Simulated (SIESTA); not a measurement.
Crystal: MgSi.

```
Si Mg
1.0
     2.90839    0.00000    0.00000
     0.00000    2.90839    0.00000
     0.00000    0.00000    4.10343
Si Mg
1 1
Direct
  0.50000 0.50000 0.50000
  0.00000 0.00000 0.00000
```

The cell comes from a database or a generator and needn't be the stable form of this composition.

* Program: SIESTA 5.4.2
* Task: relaxation of cell and atoms
* Functional: PBE
* Potentials or basis: PseudoDojo 0.4 stringent (PBE files)
* Basis: DZP (energy shift 0.003 Ry; two zetas on semicore shells)
* Grid cutoff: 800 Ry
* Energy shift: 0.003 Ry
* k mesh: 9 × 9 × 7
* Occupations: fermi-dirac, width 0.05 eV
* Spin: no spin polarisation

At the start: pressure 2.5 GPa; volume 17.35 Å³/atom.

Where does the relaxation end?

Over 7 steps the energy falls by 25.4 meV/atom and the volume is 18.25 Å³/atom (+5.2 %); space group P4/mmm (No. 123, to 0.05 Å).

Step by step:
| step | energy change (eV) | largest force (eV/Å) | pressure (GPa) | volume (Å³) |
| --- | --- | --- | --- | --- |
| 1 | 0.0000 | 0.0000 | 2.50 | 34.71 |
| 2 | -0.0084 | 0.0000 | 2.08 | 34.91 |
| 3 | -0.0457 | 0.0000 | -0.72 | 36.84 |
| 4 | -0.0481 | 0.0000 | -1.10 | 37.22 |
| 5 | -0.0491 | 0.0000 | -0.90 | 37.06 |
| 6 | -0.0509 | 0.0000 | 0.08 | 36.45 |
| 7 | -0.0508 | 0.0000 | 0.00 | 36.51 |

Final structure:
```xyz
2
Lattice="3.0375 0.0000 0.0000 0.0000 3.0375 0.0000 0.0000 0.0000 3.9567" Properties=species:S:1:pos:R:3 pbc="T T T"
Si    1.5188    1.5188    1.9783
Mg    0.0000    0.0000    0.0000
```

Caveat: the basis of atomic orbitals isn't converged, which shifts pressures, moduli and gaps.

The PBE cell relaxation behind this (2 atoms in its input) took 4.6 min (wall time) on one thread of Arm Neoverse V2. The host was shared with other jobs, which can slow a run.
